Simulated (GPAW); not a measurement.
Set up this calculation in GPAW 26.7.0, as an ASE script.

| Quantity | Value |
| --- | --- |
| Task | single point |
| Functional | RPBE |
| Potentials or basis | the program's PAW data sets (release 1.2.1) made for this functional |
| Cutoff | 600 eV |
| Basis | pw |
| k mesh | 11 × 11 × 11 |
| Occupations | gaussian, width 0.02 eV |
| Spin | no spin polarisation |
| Maxiter | 150 |

The structure of Ge2W lies in Ge2W.xyz:

```xyz
3
Lattice="-1.6600000000 1.6600000000 4.0960000000 1.6600000000 -1.6600000000 4.0960000000 1.6600000000 1.6600000000 -4.0960000000" Properties=species:S:1:pos:R:3 pbc="T T T"
W      0.0000000000      0.0000000000      0.0000000000
Ge     0.0000000000      0.0000000000      5.4616064000
Ge     0.0000000000      0.0000000000      2.7303936000
```

These files were run (other wordings do the same):

run.py

```python
from ase.dft.bandgap import bandgap
from ase.io import read, write
from ase.units import GPa
from gpaw import GPAW, PW

atoms = read('Ge2W.xyz')

calc = GPAW(mode=PW(600),
            xc='RPBE',
            kpts={'size': (11, 11, 11), 'gamma': True},
            occupations={'name': 'methfessel-paxton', 'order': 0, 'width': 0.02},
            nbands=23,
            convergence={'density': 1e-05, 'energy': 1e-05},
            maxiter=150,
            txt='gpaw.txt')
atoms.calc = calc
energy = atoms.get_potential_energy()
forces = atoms.get_forces()
stress = atoms.get_stress()
calc.write('gs.gpw')
write('result.traj', atoms)
print(f'Energy: {energy:.6f} eV')
print('Forces (eV/A):')
print(forces.round(4))
print('Stress (GPa):', (stress / GPa).round(3))
print('Fermi level:', round(calc.get_fermi_level(), 4), 'eV')
print(f'Gap: {bandgap(calc)[0]:.4f} eV, direct: {bandgap(calc, direct=True)[0]:.4f} eV')
```

Potentials or basis: the program's PAW data sets (release 1.2.1) made for this functional, pw.

Run with:

```console
$ OMP_NUM_THREADS=1 python run.py
```

Results of the run:

```json
{
 "Pressure": "7.1 GPa",
 "Largest force": "0.569 eV/Å",
 "Band gap on the k mesh": "none (metal or under the smearing width)"
}
```

Caveat: the cell's inner coordinates are idealised or old, which leaves forces on the atoms.

It took 87 s on 1 thread of Arm Neoverse V2, with other jobs on the host, peak memory 0.26 GiB.
